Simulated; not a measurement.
# SnS4: one candidate of a structure search, part 3 of 3

Aim: relax a trial structure of SnS4 and see where it ends.

DFT PBE, scalar-relativistic, plane waves, PAW.

**4. Relaxation on the finer mesh**

The end of the coarse run is made exact in the group found at a tolerance of 0.06 Å and reduced to its primitive cell.

The input, input.yaml:

```yaml
crystal:
  lattice:
    - [-3.1307038015, 3.1307038015, 3.1307038015]
    - [3.1307038015, -3.1307038015, 3.1307038015]
    - [3.1307038015, 3.1307038015, -3.1307038015]
  atoms:
    - { symbol: Sn, position: [0.0, 0.0, 0.0] }
    - { symbol: S, position: [0.0, 0.5471726077, 0.0] }
    - { symbol: S, position: [0.4528273923, 0.4528273923, 0.4528273923] }
    - { symbol: S, position: [0.0, 0.0, 0.5471726077] }
    - { symbol: S, position: [0.5471726077, 0.0, 0.0] }
basis:
  ecutwfc: 420
kpoints:
  mp_grid: { grid: [8, 8, 8] }
hamiltonian:
  xc: pbe
scf:
  occupations: { method: gaussian, width: 0.1 }
output:
  forces: true
  stress: true
  eigenvalues: true
relax:
  adjacent_minimum: "off"
  f_tol: 0.01
  max_steps: 80
  cell: { stress_tol: 0.05 }
```

Launch:

```console
$ dft run input.yaml --threads 1 --pin off --max-ram 2560MiB --backend cpu --events-out ev --progress --plain --runs-dir out
```

The log of the run, shortened:

```text
Warning: RAYON_NUM_THREADS=1 ignored (pool sized by the plan → 1); use --threads N
[...]
Pseudopotentials: kind: paw
Pseudopotential: Sn, paw, valence charge 14, recommended cutoff 420 eV (normal), Sn.paw
Pseudopotential: S, paw, valence charge 6, recommended cutoff 420 eV (normal), S.paw
Functional definition: PBE
[...]
Crystal: 5 atoms, lattice volume = 122.740 Å³
[...]
  cell:  # Å, volume = 122.7399 Å³
    - [-3.1307038015, 3.1307038015, 3.1307038015]
    - [3.1307038015, -3.1307038015, 3.1307038015]
    - [3.1307038015, 3.1307038015, -3.1307038015]
  atoms:
    - { symbol: Sn, position: [0.0, 0.0, 0.0] }
    - { symbol: S, position: [0.0, 0.5471726077, 0.0] }
    - { symbol: S, position: [0.4528273923, 0.4528273923, 0.4528273923] }
    - { symbol: S, position: [0.0, 0.0, 0.5471726077] }
    - { symbol: S, position: [0.5471726077, 0.0, 0.0] }
```

Wall time 15 s (1 thread of Arm Neoverse V2, shared host); peak memory 0.37 GiB.

The steps of the relaxation:

```
step  energy from step 1 (eV/cell)  largest force component (eV/Å)  pressure (GPa)  volume (Å³)
   1                        0.0000                          0.0041            0.04       122.74
   2                        0.0000                          0.0041            0.04       122.74
```

Step 1 is the start. Step 2 repeats the geometry before it on a plane-wave basis chosen anew for that cell, so its energy need not be comparable with the rows above.

Lengths and angles in the start's conventional setting:

|  | before | after | change |
| --- | --- | --- | --- |
| a (Å) | 6.261 | 6.261 | 0.0 % |
| b (Å) | 6.261 | 6.261 | 0.0 % |
| c (Å) | 6.261 | 6.261 | 0.0 % |
| volume (Å³/atom) | 24.55 | 24.55 | 0.0 % |
| shortest distance (Å) | 2.455 | 2.455 | 0.0 % |
| space group (0.01 Å) | I-43m | I-43m | same |

Forces and stress were held to the start's 24 operations: a distortion of lower symmetry was not tested.

**5. Outcome**

This closing draws on all 3 parts. Changes of volume or cell count from the first structure of part 1.

```
                              quantity                                                                      value
symmetry at the end (tolerance 0.05 Å)                                                space group I-43m (No. 217)
                     conventional cell  a = 6.261 Å, b = 6.261 Å, c = 6.261 Å, α = 90.00°, β = 90.00°, γ = 90.00°
                                volume                                                              24.55 Å³/atom
     energy over the elements, grey Sn                                                              +0.64 eV/atom
                       gap on the mesh                                                               none (metal)
```

In words: The space group I-43m (No. 217) is kept, and the volume per atom shrinks by 12.3 % from the first guess. The formation energy is positive, so the separate elements lie lower. No finished test with a distortion of lower symmetry is shown, so the end may be a saddle point.
